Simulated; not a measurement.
# MnCo3C (Pm-3m): comparison of functionals at one structure

How far apart do the functionals lie for MnCo3C (Pm-3m) at one structure? Aim: a comparison of functionals at one structure, for MnCo3C (Pm-3m), run from a script.

All numbers are computed with an electronic-structure code, driven from Python. The levels of theory stand in the script.

**1. Starting point**

Symmetry: Pm-3m, No. 221, cubic system. Conventional cell: a = 3.754 Å, b = 3.754 Å, c = 3.754 Å, α = 90.00°, β = 90.00°, γ = 90.00°. Around Mn (site symmetry m-3m) lie 12 Co at 2.65 Å. Around Co (site symmetry 4/mmm) lie 2 C at 1.88 Å. C (site symmetry m-3m) is surrounded by 6 Co at 1.88 Å.

The script holds or builds the structure itself.

**2. The script**

mnco3c.py reads:

```python
'''Functional comparison for MnCo3C (totals differ with the potentials too).'''

import warnings

import dft as az

warnings.simplefilter('ignore', az.DeckWarning)

xtal = (
    az.Lattice.cubic(3.754344)
    .space_group(221)
    .atom('Mn', [0.5, 0.5, 0.5])
    .atom('Co', [0.5, 0.0, 0.0])
    .atom('C', [0.0, 0.0, 0.0])
    .moments(Mn=4, Co=2.5)
)

base = xtal.calculation().spin('collinear').kpoints(6).occupations('fermi_dirac', width=0.1).forces().stress()

rows = []
for value in ['lda', 'pbesol', 'blyp']:
    summary = base.functional(value).run(threads=1, pin='off').report
    rows.append((value, summary['free_energy_ev'] / len(summary['lattice']['sites']), summary['n_iterations'], sum(summary['stress_gpa'][i][i] for i in range(3)) / 3, max(abs(f) for row in summary['forces_ev_ang'] for f in row), summary['magnetization_mub'], summary['n_kpoints']))

print('  functional   F/atom (eV)    iterations       P (GPa)  max component (eV/A)  moment (muB)      k-points')
for row in rows:
    print(f'{str(row[0]):>12s}  {row[1]:12.5f}  {row[2]:12d}  {row[3]:12.3f}  {row[4]:20.4f}  {row[5]:12.3f}  {row[6]:12d}')
```

**3. The run**

On the command line:

```sh
> python mnco3c.py
```

Standard output:

```text
  functional   F/atom (eV)    iterations       P (GPa)  max component (eV/A)  moment (muB)      k-points
         lda   -3854.39687            16       -17.750                0.0000         5.753            20
      pbesol   -3878.82903            14        -9.930                0.0000         6.181            20
        blyp   -3912.04343            15         7.868                0.0000         6.213            20
```

Run time: 47 s. Hardware: 1 thread of Arm Neoverse V1, shared host; peak memory 0.53 GiB.

**4. Run by run**

One row for each of the 3 runs:

| run | functional | energy (eV/atom) | pressure (GPa) | moment (μB/cell) | SCF cycles | CPU time (s) |
| --- | --- | --- | --- | --- | --- | --- |
| 1 | lda | -3854.3969 | -17.75 | 5.75 | 16 | 15 |
| 2 | pbesol | -3878.8290 | -9.93 | 6.18 | 14 | 15 |
| 3 | blyp | -3912.0434 | 7.87 | 6.21 | 15 | 16 |

Energies are free energies F = E - TS of the smeared occupations. Totals under unlike functionals or potentials can't be compared directly.

**5. Outcome**

| quantity | value |
| --- | --- |
| runs compared | 3 |
| pressure at this cell | -17.8 (lda) to 7.9 GPa (blyp) |

What this shows: From lowest to highest: LDA (-17.8 GPa), PBEsol (-9.9 GPa) and BLYP (7.9 GPa). At a fixed cell a lower pressure usually means a smaller equilibrium volume, so LDA prefers the smallest cell and BLYP the largest. What to keep in mind:
- For a metal this k-point mesh is coarse: on a finer one energies can move by several to tens of meV an atom and pressures by half a GPa or more, differences at one mesh by less.
- The overall sign of a collinear moment is arbitrary, and semilocal functionals can give small moments to compounds that are paramagnetic.
- Forces vanish by symmetry here and test nothing.
- Pressure is positive in compression.
- The structure comes from a database of computed cells and needn't be a stable or known phase.
- Total energies of different functionals can't be compared; pressures, moments and gaps at this one structure can.
